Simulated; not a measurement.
# CuI: response to strain, part 2 of 2

Aim: deform CuI (equal xy, yz and zx engineering shear strains of -1 %) and compute stress, forces and field gradients with LAPW, PAW and all-electron datasets made for the crystal.

DFT PBE; a Materials Project cell. «Crystal datasets» are all-electron PAW datasets made for this crystal.

### Step 4. Frozen-core PAW

Input file input.yaml:

```yaml
crystal:
  lattice:
    - [3.7517230218, -3.729752208, -0.0001104061]
    - [3.7146121582, 3.692420532, -0.0372212698]
    - [-0.0215349884, -0.0215349884, 4.30699767]
  atoms:
    - { symbol: Cu, position: [0.42043883, 0.57956117, 0.75] }
    - { symbol: Cu, position: [0.57956117, 0.42043883, 0.25] }
    - { symbol: I, position: [0.77004268, 0.22995732, 0.75] }
    - { symbol: I, position: [0.22995732, 0.77004268, 0.25] }
kpoints:
  mp_grid: { grid: [5, 5, 6] }
scf:
  occupations: { method: fermi_dirac, width: 0.02 }
hamiltonian:
  xc: pbe
  pseudopotentials: { kind: paw }
output:
  forces: true
  stress: true
  eigenvalues: true
  efg: { contact_densities: true }
  write_density: true
  write_potential: true
  elf: true
  volumetric_format: npy
```

Launch:

```
dft run input.yaml --threads 1 --pin off --max-ram 4096MiB --backend cpu --events-out ev --progress --plain --runs-dir out
```

What it wrote:

```text
I: output.efg is read without spin–orbit coupling, which moves field gradients at and beside such atoms by some per cent and up to a factor of two; PAW files take it under magnetization.noncollinear and magnetization.spin_orbit
Engine: dft
Pseudopotentials: kind: paw
Pseudopotential: Cu, paw, valence charge 19, recommended cutoff 420 eV (normal)
Pseudopotential: I, paw, valence charge 17, recommended cutoff 420 eV (normal)
Functional definition: PBE
  parameter kappa = 0.804
  parameter beta = 0.06672455060314922
  exchange = pbe_x(kappa = kappa, mu = beta*pi^2/3)
  correlation = pbe_c(beta = beta)
Crystal: 4 atoms, lattice volume = 119.330 Å³
Basis set: ecut = 420 eV, 2327 PW (Γ), exchange–correlation on 72×72×60 points (8 copies of the dense FFT grid, shifted against one another)
Bands: 44, of which v1, the nominal top of the filled ones, is band 36 counted from 1 (35 counted from 0)
Symmetry: 2 space group operations
Space group: P-1 (ITA 2), of the structure as read, at distance tolerance 4.9e-5 Å
k-points: 76 of 150
Non-local potential: Cu, projectors of the file, l = 0: 3, l = 1: 2, l = 2: 3, l = 3: 1
Non-local potential: I, projectors of the file, l = 0: 2, l = 1: 2, l = 2: 2, l = 3: 2
PAW form: soft (Blöchl's): semilocal exchange-correlation on the pseudo side does not see the compensation charge
PAW one-centre angular grid: Cu, 590 points (default); XC on 64 Gauss nodes
PAW one-centre angular grid: I, 590 points (default); XC on 64 Gauss nodes
Initial density: superposition of atomic densities (neutral atoms: chi_scale 0, normalization atom), corrected by the library's trained network
Initial wavefunctions: pseudopotential atomic-orbital guess
Functional: x = pbe(κ = 0.804, μ = 0.2195149727645171), c = pbe(β = 0.06672455060314922)
SCF iter   1: F=—  HF=-28276.538504 eV  |F-HF|=—  |Δ(HF+E_count)|=         —  Δρ=2.01e-3  dr2=3.31e-3  ethr=1.77e-3  ⟨swp⟩=8.0  Hψ=14922  notcnv=0  defer=5
preconditioner: auto → Resta (q_TF=auto, 2.508 Å⁻¹)  ε∞=6.1  [insulator: Δε(μ)=1.031 eV  Ē_g=9.036 eV  σ=0.020 eV  W_gap=1.00  n_scr=30 (ndim 8)  ℏωp=20.4 eV  f_vac=0.191  D(μ)=0.00/eV (n_scr^D=0)  ε∞_Penn≈6.1]
SCF iter   2: F=—  HF=-28276.539803 eV  |F-HF|=—  |Δ(HF+E_count)|=   1.30e-3  Δρ=1.64e-3  dr2=2.00e-3  ethr=4.59e-6  ⟨swp⟩=2.1  Hψ=6455  notcnv=0  defer=232
SCF iter   3: F=—  HF=-28276.539730 eV  |F-HF|=—  |Δ(HF+E_count)|=   7.32e-5  Δρ=9.11e-4  dr2=9.29e-4  ethr=2.78e-6  ⟨swp⟩=2.0  Hψ=4607  notcnv=0  defer=232
SCF iter   4: F=—  HF=-28276.539755 eV  |F-HF|=—  |Δ(HF+E_count)|=   2.55e-5  Δρ=2.99e-4  dr2=1.33e-4  ethr=1.29e-6  ⟨swp⟩=2.0  Hψ=4388  notcnv=0  defer=232
SCF iter   5: F=—  HF=-28276.539813 eV  |F-HF|=—  |Δ(HF+E_count)|=   5.77e-5  Δρ=1.18e-4  dr2=2.88e-5  ethr=1.85e-7  ⟨swp⟩=2.0  Hψ=4278  notcnv=0  defer=232
SCF iter   6: F=—  HF=-28276.539839 eV  |F-HF|=—  |Δ(HF+E_count)|=   2.63e-5  Δρ=5.45e-5  dr2=3.38e-6  ethr=4.00e-8  ⟨swp⟩=2.0  Hψ=4479  notcnv=0  defer=232
SCF iter   7: F=—  HF=-28276.539841 eV  |F-HF|=—  |Δ(HF+E_count)|=   1.98e-6  Δρ=1.93e-5  dr2=3.06e-7  ethr=4.69e-9  ⟨swp⟩=2.0  Hψ=4515  notcnv=0  defer=232
SCF iter   8: F=-28276.539841 eV  HF=-28276.539841 eV  |F-HF|=8.56e-9  |Δ(HF+E_count)|=   1.20e-7  Δρ=5.65e-6  dr2=2.69e-8  ethr=1.39e-10  ⟨swp⟩=15.5  Hψ=25998  notcnv=0
SCF 1 converged in 8 iterations: F = -28276.539841 eV  dr2 = 2.69e-8
SCF converged after 8 iterations
Free energy (F): -28276.539841 eV
Harris-Foulkes:  -28276.539841 eV  (|F-HF|=8.56e-9)
Internal energy: -28276.539841 eV  (E = F + TS)
E sigma→0 (E₀):  -28276.539841 eV
Fermi energy:    7.846853 eV
--- Per-component energies (eV) ---
  E_band       = -1807.604609
  E_kinetic    = 978.874510
  E_local      = -16904.080304  (includes V_loc(G=0)·N_el)
  E_nonlocal   = 621.087353
  E_hartree    = 7876.919616
  E_xc         = -431.267410
  E_vxc        = -482.993796  (∫ρ·V_xc dr)
  E_paw        = -12978.719259  (= ΣΔE_a)
  E_vpaw       = -1774.354291  (= ΣTr[D̂ρ^β])
  E_aug_tail   = 0.000584  (compensation charges beyond the density's cutoff)
  E_ewald      = -7439.354932
  E_smearing   = -0.000000  (= −TS)
  E_closure    = 0.000000  (closes the sum)
  Σ components = -28276.539841   (vs F -28276.539841, Δ=0.00e0)
--- Forces (eV/Å), atoms counted from 1 ---
  atom   1  Cu     0.00415773     0.10825218    -0.02019277
  atom   2  Cu    -0.00415773    -0.10825218     0.02019277
  atom   3  I     -0.00061989    -0.13803726    -0.06048953
  atom   4  I      0.00061989     0.13803726     0.06048953
  max |Σ_I F_I| component: 0.00e0 eV/Å
--- Stress (GPa, compression-positive) ---
        0.897223      -0.017919       0.053821
       -0.017919       1.578569       0.341499
        0.053821       0.341499       1.568996
  P = ⅓ Tr σ = 1.3483 GPa (13.483 kbar)
--- PAW observables at the nuclei: V_zz in 10²¹ V/m², potentials from the cell's mean, atoms counted from 1 ---
  atom   1  Cu V_zz =    +4.465540   η = 0.5103   by run symmetry: allowed
            electrostatic potential = -3754.069769 V   contact ρ = 147549.255134 e/Å³
  atom   2  Cu V_zz =    +4.465540   η = 0.5103   by run symmetry: allowed
            electrostatic potential = -3754.069769 V   contact ρ = 147549.255134 e/Å³
  atom   3  I  V_zz =   -41.780554   η = 0.4847   by run symmetry: allowed
            electrostatic potential = -8886.993972 V   contact ρ = 1603928.265513 e/Å³
  atom   4  I  V_zz =   -41.780554   η = 0.4847   by run symmetry: allowed
            electrostatic potential = -8886.993972 V   contact ρ = 1603928.265513 e/Å³
--- Band table (eV; the first three rows and the last of 76) ---
  k-point 0: bands = ["-104.6644", "-104.6560", "-62.1573", "-62.1163", "-62.1021", "-62.0879", "-61.9746", "-61.9665", "-38.3465", "-38.3464", "-38.3451", "-38.3445", "-38.2571", "-38.2568", "-38.2210", "-38.2206", "-38.2059", "-38.2054", "-6.5330", "-5.7911", "1.7499", "3.0913", "3.3141", "3.3903", "3.4661", "4.6645", "4.7699", "4.9986", "5.0985", "5.1805", "5.4202", "5.4918", "5.5474", "5.8567", "6.4056", "7.3347", "8.3580", "9.0710", "9.7674", "11.9560", "12.4123", "13.6106", "15.5251", "15.8427"]
  k-point 1: bands = ["-104.6638", "-104.6566", "-62.1549", "-62.1194", "-62.1009", "-62.0883", "-61.9741", "-61.9670", "-38.3464", "-38.3463", "-38.3451", "-38.3446", "-38.2571", "-38.2568", "-38.2209", "-38.2206", "-38.2058", "-38.2053", "-6.4407", "-5.7874", "1.8622", "3.0618", "3.0875", "3.2023", "3.4583", "4.4850", "4.7660", "4.7802", "5.1133", "5.1411", "5.3000", "5.5114", "5.8249", "5.8398", "6.2741", "6.6712", "9.0470", "9.2888", "10.5772", "12.2924", "12.5900", "13.9536", "14.0161", "14.5558"]
  k-point 2: bands = ["-104.6623", "-104.6581", "-62.1484", "-62.1274", "-62.0978", "-62.0900", "-61.9726", "-61.9685", "-38.3463", "-38.3462", "-38.3451", "-38.3448", "-38.2570", "-38.2569", "-38.2209", "-38.2208", "-38.2056", "-38.2053", "-6.2098", "-5.8188", "1.9626", "2.3589", "2.9054", "3.2533", "3.6482", "4.3307", "4.5125", "4.8527", "5.0923", "5.2384", "5.3780", "5.4478", "5.7517", "5.7579", "5.9125", "5.9439", "9.9763", "10.0813", "11.1883", "12.7093", "13.1907", "13.5614", "13.6746", "13.8899"]
  k-point 75: bands = ["-104.6638", "-104.6566", "-62.1549", "-62.1194", "-62.1009", "-62.0883", "-61.9741", "-61.9670", "-38.3465", "-38.3462", "-38.3452", "-38.3445", "-38.2570", "-38.2569", "-38.2210", "-38.2206", "-38.2056", "-38.2056", "-6.1519", "-6.0495", "1.7873", "2.4986", "3.2573", "3.3459", "3.5973", "4.4024", "4.5105", "4.9002", "5.0445", "5.0881", "5.1534", "5.4732", "5.6459", "5.8882", "6.1501", "6.5396", "10.1770", "10.8017", "11.1099", "11.8137", "12.2787", "12.9302", "14.6659", "15.0245"]
```

Run time: 19 s. Hardware: 1 thread of Intel Xeon Platinum 8488C (Sapphire Rapids), shared host; peak memory 0.63 GiB.

Read from it: pressure 1.35 GPa; gap on the k mesh 1.02 eV; largest force 0.151 eV/Å; Vzz Cu1 4.47 (η = 0.51), I3 -41.8 (η = 0.48) (10²¹ V/m²).

Density in a lattice plane of the grid's cell (edges 5.29 and 5.24 Å, at 0.250 of the third edge), which holds Cu and I.

Values in e/Å³, 12 rows by 12 columns:
```
 0.17  0.51  1.15  1.51  0.80  0.33  0.10  0.02  0.01  0.01  0.02  0.05
 0.30  1.13  7.50 11.48  2.85  0.60  0.17  0.05  0.01  0.01  0.02  0.08
 0.35  1.46 11.39 16.63  4.66  0.68  0.21  0.08  0.03  0.02  0.03  0.09
 0.26  0.80  2.91  4.80  1.24  0.53  0.24  0.16  0.08  0.04  0.03  0.07
 0.13  0.33  0.61  0.69  0.53  0.40  0.53  0.83  0.39  0.12  0.05  0.05
 0.05  0.11  0.18  0.22  0.25  0.52  4.85 14.88  3.53  0.33  0.07  0.04
 0.01  0.02  0.05  0.08  0.16  0.80 14.57 55.40  9.61  0.57  0.10  0.03
 0.02  0.01  0.01  0.03  0.08  0.38  3.56  9.90  2.74  0.32  0.09  0.03
 0.02  0.01  0.01  0.02  0.04  0.12  0.34  0.60  0.33  0.15  0.07  0.03
 0.02  0.02  0.02  0.03  0.03  0.05  0.08  0.10  0.09  0.07  0.04  0.03
 0.03  0.05  0.08  0.10  0.08  0.05  0.04  0.03  0.04  0.03  0.03  0.02
 0.07  0.17  0.31  0.36  0.27  0.13  0.05  0.01  0.02  0.02  0.02  0.03
```
Columns run along the first of these edges and rows up along the second, over one cell in 12 and 12 even steps from the bottom left corner. Atoms in the plane (fractional): Cu at (0.58, 0.42), I at (0.23, 0.77).

ELF in the same plane.

Ten even steps from ' ' (0.01) to '@' (0.86):
```
**%%%%%%%%%%%%%%%%@@@@##++::                ..==
%%%%%%####****####%%%%%%**==..            ..--**
@@%%##**==----==**##%%%%##++::            ::++%%
@@%%##++----::::==**######==::..          --**%%
@@%%##++::----::==****##**==::..          --**@@
@@%%##**==::::--++******++--......        ::++%%
@@@@%%##**++++++++****++--::........      ..--##
%%@@%%%%##**********++::..............      ..++
++%%%%%%%%####****==::....::::::::......      ::
::==**######**++==::..::--==++==::::......      
  ..--======----::....::++%%@@##==::......      
      ....::..........::++%%@@%%==::........    
              ........::--++**++--::........    
                ......::::::::::::..........    
                  ........................      
                      ..................        
        ......            ............          
    ::--++++++==--..                            
..--++##%%%%%%%%##**--..                        
--**%%%%@@@@@@@@@@@@##==::                    ..
```
Columns run along the first of these edges and rows up along the second, over one cell in 24 and 20 even steps from the bottom left corner. Atoms in the plane (fractional): Cu at (0.58, 0.42), I at (0.23, 0.77).

Both are smooth fields of the valence electrons: close to the nuclei they are not physical.

Maxima of ELF outside the ion cores: 0.82 beside I, off the lines to its neighbours, 1.3 Å from I.

### Step 5. Datasets made for this crystal

Changes to input.yaml since step 4:

```diff
@@ -16,3 +16,3 @@
   xc: pbe
-  pseudopotentials: { kind: paw }
+  pseudopotentials: { kind: all_electron, datasets: crystal }
 output:
@@ -22,5 +22 @@
   efg: { contact_densities: true }
-  write_density: true
-  write_potential: true
-  elf: true
-  volumetric_format: npy
```

Launch:

```
dft run input.yaml --threads 1 --pin off --max-ram 4096MiB --backend cpu --events-out ev --progress --plain --runs-dir out
```

What it wrote:

```text
hamiltonian.pseudopotentials.datasets: crystal makes datasets for this crystal and solves the spheres of its atoms anew in each pass: cutoff 280.0 eV, the density's 1120.0 eV; for an error of 0.50 meV an atom under PBE, 2.0 meV for the cell; an energy difference from a run of another recipe may be off by several times the error for the cell, under r2SCAN by more, where some 0.1 meV an atom stays at smaller errors; Cu in spheres of 1.222 Å, 11 of its electrons in bands, 8 on its site; I in spheres of 1.339 Å, 7 of its electrons in bands, 10 on its site; only band paths and densities of states list, in semicore columns, the levels of the semicore shells that are solved separately: 3s of Cu, 3p of Cu, 4d of I
I: output.efg is read without spin–orbit coupling, which moves field gradients at and beside such atoms by some per cent and up to a factor of two; PAW files take it under magnetization.noncollinear and magnetization.spin_orbit
Engine: dft
Pseudopotentials: kind: all_electron
Pseudopotential: Cu, paw, valence charge 19, recommended cutoff 280 eV (normal), Koelling and Harmon's equation, gaussian nucleus
Pseudopotential: I, paw, valence charge 17, recommended cutoff 280 eV (normal), Koelling and Harmon's equation, gaussian nucleus
Functional definition: PBE
  parameter kappa = 0.804
  parameter beta = 0.06672455060314922
  exchange = pbe_x(kappa = kappa, mu = beta*pi^2/3)
  correlation = pbe_c(beta = beta)
Crystal: 4 atoms, lattice volume = 119.330 Å³
Basis set: ecut = 280 eV, 1271 PW (Γ), exchange–correlation on 60×60×48 points (8 copies of the dense FFT grid, shifted against one another)
Bands: 22, of which v1, the nominal top of the filled ones, is band 18 counted from 1 (17 counted from 0)
Symmetry: 2 space group operations
Space group: P-1 (ITA 2), of the structure as read, at distance tolerance 4.9e-5 Å
k-points: 76 of 150
Non-local potential: Cu, projectors of the file, l = 0: 1, l = 1: 1, l = 2: 2
Non-local potential: I, projectors of the file, l = 0: 1, l = 1: 1
PAW form: soft (Blöchl's): semilocal exchange-correlation on the pseudo side does not see the compensation charge
PAW one-centre angular grid: Cu, 590 points (default); XC on its mesh's 1887 points in the sphere
PAW one-centre angular grid: I, 110 points (default); XC on its mesh's 1849 points in the sphere
Initial density: superposition of atomic densities (neutral atoms: chi_scale 0, normalization atom)
Initial wavefunctions: pseudopotential atomic-orbital guess
Functional: x = pbe(κ = 0.804, μ = 0.2195149727645171), c = pbe(β = 0.06672455060314922)
iter 1 solved again at ethr=9.95e-3 eV; its pass at ethr=1.00e-1 eV (dr2=3.58e0 eV) is discarded
SCF iter   1: F=—  HF=-477353.351506 eV  |F-HF|=—  |Δ(HF+E_count)|=         —  Δρ=5.29e-2  dr2=3.04e0  ethr=9.95e-3  ⟨swp⟩=3.9  Hψ=9057  notcnv=0
preconditioner: auto → Resta (q_TF=auto, 2.234 Å⁻¹)  ε∞=9.8  [insulator: Δε(μ)=0.340 eV  Ē_g=6.886 eV  σ=0.020 eV  W_gap=1.00  n_scr=22 (ndim 8)  ℏωp=20.4 eV  f_vac=0.014  D(μ)=0.00/eV (n_scr^D=0)  ε∞_Penn≈9.8]
SCF iter   2: F=—  HF=-477353.283850 eV  |F-HF|=—  |Δ(HF+E_count)|=   6.77e-2  Δρ=2.46e-2  dr2=6.72e-1  ethr=8.46e-3  ⟨swp⟩=3.5  Hψ=4851  notcnv=0  defer=2
SCF iter   3: F=—  HF=-477352.763152 eV  |F-HF|=—  |Δ(HF+E_count)|=   5.21e-1  Δρ=1.33e-2  dr2=1.97e-1  ethr=1.87e-3  ⟨swp⟩=3.7  Hψ=4797  notcnv=0  defer=2
iter 4 solved again at ethr=3.65e-5 eV; its pass at ethr=5.46e-4 eV (dr2=1.32e-2 eV) is discarded
SCF iter   4: F=—  HF=-477352.727405 eV  |F-HF|=—  |Δ(HF+E_count)|=   3.57e-2  Δρ=2.81e-3  dr2=1.23e-2  ethr=3.65e-5  ⟨swp⟩=3.5  Hψ=7741  notcnv=0  defer=15
SCF iter   5: F=—  HF=-477352.727577 eV  |F-HF|=—  |Δ(HF+E_count)|=   1.72e-4  Δρ=1.72e-3  dr2=4.73e-3  ethr=3.42e-5  ⟨swp⟩=2.2  Hψ=3329  notcnv=0  defer=5
SCF iter   6: F=—  HF=-477352.728968 eV  |F-HF|=—  |Δ(HF+E_count)|=   1.39e-3  Δρ=5.03e-4  dr2=5.20e-4  ethr=1.31e-5  ⟨swp⟩=3.1  Hψ=4206  notcnv=0  defer=6
SCF iter   7: F=—  HF=-477352.729046 eV  |F-HF|=—  |Δ(HF+E_count)|=   7.83e-5  Δρ=1.83e-4  dr2=9.22e-5  ethr=1.44e-6  ⟨swp⟩=2.7  Hψ=3186  notcnv=0  defer=2
SCF iter   8: F=—  HF=-477352.729087 eV  |F-HF|=—  |Δ(HF+E_count)|=   4.11e-5  Δρ=1.05e-4  dr2=2.06e-5  ethr=2.56e-7  ⟨swp⟩=3.0  Hψ=3374  notcnv=0  defer=2
SCF iter   9: F=—  HF=-477352.729118 eV  |F-HF|=—  |Δ(HF+E_count)|=   3.07e-5  Δρ=8.60e-5  dr2=7.98e-6  ethr=5.72e-8  ⟨swp⟩=3.0  Hψ=4271  notcnv=0  defer=2
SCF iter  10: F=—  HF=-477352.729117 eV  |F-HF|=—  |Δ(HF+E_count)|=   5.41e-7  Δρ=1.11e-5  dr2=1.89e-7  ethr=2.22e-8  ⟨swp⟩=3.0  Hψ=4128  notcnv=0  defer=1
SCF iter  11: F=—  HF=-477352.729118 eV  |F-HF|=—  |Δ(HF+E_count)|=   2.01e-7  Δρ=1.03e-5  dr2=1.10e-7  ethr=5.24e-10  ⟨swp⟩=4.0  Hψ=4756  notcnv=0  defer=1
SCF iter  12: F=-477352.729118 eV  HF=-477352.729118 eV  |F-HF|=9.02e-9  |Δ(HF+E_count)|=   1.40e-9  Δρ=3.10e-6  dr2=1.04e-8  ethr=3.05e-10  ⟨swp⟩=3.0  Hψ=3444  notcnv=0  defer=1
SCF 1 converged in 12 iterations: F = -477352.729115 eV  dr2 = 1.04e-8
  Residual-converged pass: ⟨swp⟩=4.0  Hψ=4895  notcnv=0  max |occ|·‖R‖ = 6.6e-6 eV (tolerance 6.7e-6 eV)  dr2=8.77e-9  dr2_onsite=1.14e-8  max |Δocc| = 1.4e-16
SCF converged after 12 iterations
Free energy (F): -477352.729115 eV
Harris-Foulkes:  -477352.729115 eV  (|F-HF|=9.02e-9)
Internal energy: -477352.729115 eV  (E = F + TS)
E sigma→0 (E₀):  -477352.729115 eV
Past the cutoff: the bands carry plane waves up to 1.75 times it, of which those up to 1.5 times it add -0.000580 eV an atom, each by itself; the spheres take 0.000604 eV an atom off the energy for waves past 1.75 times it
By the cutoff:   a pressure is off by up to 0.008 GPa (1.2 times the spheres' own share and the shells' term, over an atom's volume, and 0.004 GPa: a bound that held against runs at twice the plane waves)
Past the cutoffs: a stress includes 0.0044 GPa for waves and charges beyond them, in addition to the slope of what the spheres take
In the spheres:  the bands' charges fall short by 2.2e-6 e at most (sound up to 1e-3), those of shells solved beside the bands by 1.6e-7 e (sound up to 5e-4)
Fermi energy:    8.907969 eV
--- Per-component energies (eV) ---
  The terms above E_closure are by the made datasets' own strengths, without shells solved beside the bands.
--- Forces (eV/Å), atoms counted from 1 ---
  atom   1  Cu     0.00413579     0.10748597    -0.02001305
  atom   2  Cu    -0.00413579    -0.10748597     0.02001305
  atom   3  I     -0.00061975    -0.14092520    -0.06049902
  atom   4  I      0.00061975     0.14092520     0.06049902
  max |Σ_I F_I| component: 0.00e0 eV/Å
--- Stress (GPa, compression-positive) ---
        0.893799      -0.018053       0.053775
       -0.018053       1.591534       0.341762
        0.053775       0.341762       1.574557
  P = ⅓ Tr σ = 1.3533 GPa (13.533 kbar)
  It holds what live shells' own plane waves past their cutoff add
--- PAW observables at the nuclei: V_zz in 10²¹ V/m², potentials from the cell's mean, atoms counted from 1 ---
  atom   1  Cu V_zz =    +4.400281   η = 0.5193   by run symmetry: allowed
            electrostatic potential = -3753.964708 V   contact ρ = 147620.979455 e/Å³
  atom   2  Cu V_zz =    +4.400281   η = 0.5193   by run symmetry: allowed
            electrostatic potential = -3753.964708 V   contact ρ = 147620.979455 e/Å³
  atom   3  I  V_zz =   -41.733439   η = 0.4878   by run symmetry: allowed
            electrostatic potential = -8886.967194 V   contact ρ = 1603738.696499 e/Å³
  atom   4  I  V_zz =   -41.733439   η = 0.4878   by run symmetry: allowed
            electrostatic potential = -8886.967194 V   contact ρ = 1603738.696499 e/Å³
--- Band table (eV; the first three rows and the last of 76) ---
  k-point 0: bands = ["-5.4739", "-4.7325", "2.8111", "4.1548", "4.3774", "4.4469", "4.5284", "5.7221", "5.8350", "6.0552", "6.1532", "6.2465", "6.4763", "6.5458", "6.6047", "6.9127", "7.4690", "8.3977", "9.4172", "10.1287"]
  k-point 1: bands = ["-5.3817", "-4.7288", "2.9234", "4.1244", "4.1501", "4.2648", "4.5148", "5.5507", "5.8228", "5.8377", "6.1760", "6.1989", "6.3565", "6.5659", "6.8810", "6.8964", "7.3381", "7.7352", "10.1063", "10.3466"]
  k-point 2: bands = ["-5.1509", "-4.7602", "3.0239", "3.4202", "3.9676", "4.3163", "4.7049", "5.3876", "5.5776", "5.9177", "6.1496", "6.2931", "6.4345", "6.5033", "6.8106", "6.8191", "6.9689", "7.0096", "11.0342", "11.1409"]
  k-point 75: bands = ["-5.0929", "-4.9908", "2.8484", "3.5609", "4.3189", "4.4041", "4.6589", "5.4606", "5.5750", "5.9571", "6.1086", "6.1448", "6.2098", "6.5282", "6.7028", "6.9492", "7.2089", "7.6038", "11.2377", "11.8604"]
```

Wall time 32 s (1 thread of Intel Xeon Platinum 8488C (Sapphire Rapids), shared host); peak memory 0.99 GiB.

Read from it: pressure 1.35 GPa; gap on the k mesh 1.02 eV; largest force 0.153 eV/Å; Vzz Cu1 4.40 (η = 0.52), I3 -41.7 (η = 0.49) (10²¹ V/m²).

### Step 6. Stress and forces compared

Stress (GPa, compression positive):

```
          method    xx    yy    zz    yz    xz     xy
            LAPW  0.90  1.59  1.58  0.34  0.05  -0.02
             PAW  0.90  1.58  1.57  0.34  0.05  -0.02
crystal datasets  0.89  1.59  1.57  0.34  0.05  -0.02
```

Forces (eV/Å):

```
atom  LAPW x  LAPW y  LAPW z   PAW x   PAW y   PAW z  crystal datasets x  crystal datasets y  crystal datasets z
 Cu1   0.004   0.107  -0.020   0.004   0.108  -0.020               0.004               0.107              -0.020
 Cu2  -0.004  -0.107   0.020  -0.004  -0.108   0.020              -0.004              -0.107               0.020
  I3  -0.001  -0.141  -0.060  -0.001  -0.138  -0.060              -0.001              -0.141              -0.060
  I4   0.001   0.141   0.060   0.001   0.138   0.060               0.001               0.141               0.060
```

| method | pressure (GPa) | gap on the k mesh (eV) | largest force (eV/Å) | Vzz Cu1 (10²¹ V/m²) | Vzz I3 (10²¹ V/m²) | SCF cycles, all passes |
| --- | --- | --- | --- | --- | --- | --- |
| LAPW | 1.35 | 1.02 | 0.153 | – | – | 11 |
| PAW | 1.35 | 1.02 | 0.151 | 4.47 | -41.78 | 8 |
| crystal datasets | 1.35 | 1.02 | 0.153 | 4.40 | -41.73 | 12 |

### Step 7. What came out

This closing draws on all 2 parts.

```
                                 quantity                                           value
                                 pressure  LAPW 1.35, PAW 1.35, crystal datasets 1.35 GPa
largest shear or deviatoric stress (LAPW)                                        0.46 GPa
```

The largest part of the stress beyond the pressure is 0.46 GPa in size, in the xx component; the atoms are carried along and not relaxed. No run of the undeformed cell stands beside it, so the pressure holds what the given cell had before the change. PAW: stress within 0.01 GPa of LAPW, forces within 3 meV/Å. Crystal datasets: stress within 0.01 GPa of LAPW, forces within 1 meV/Å. Spin-orbit coupling is left out, though the cell holds I; in elements this heavy it can shift bands and gaps by tenths of an eV.

These are semilocal Kohn-Sham gaps, which aren't the measured quantity. Such gaps usually fall short of the measured ones; spin-orbit coupling, left out here, narrows gaps with I, so the two errors partly cancel.
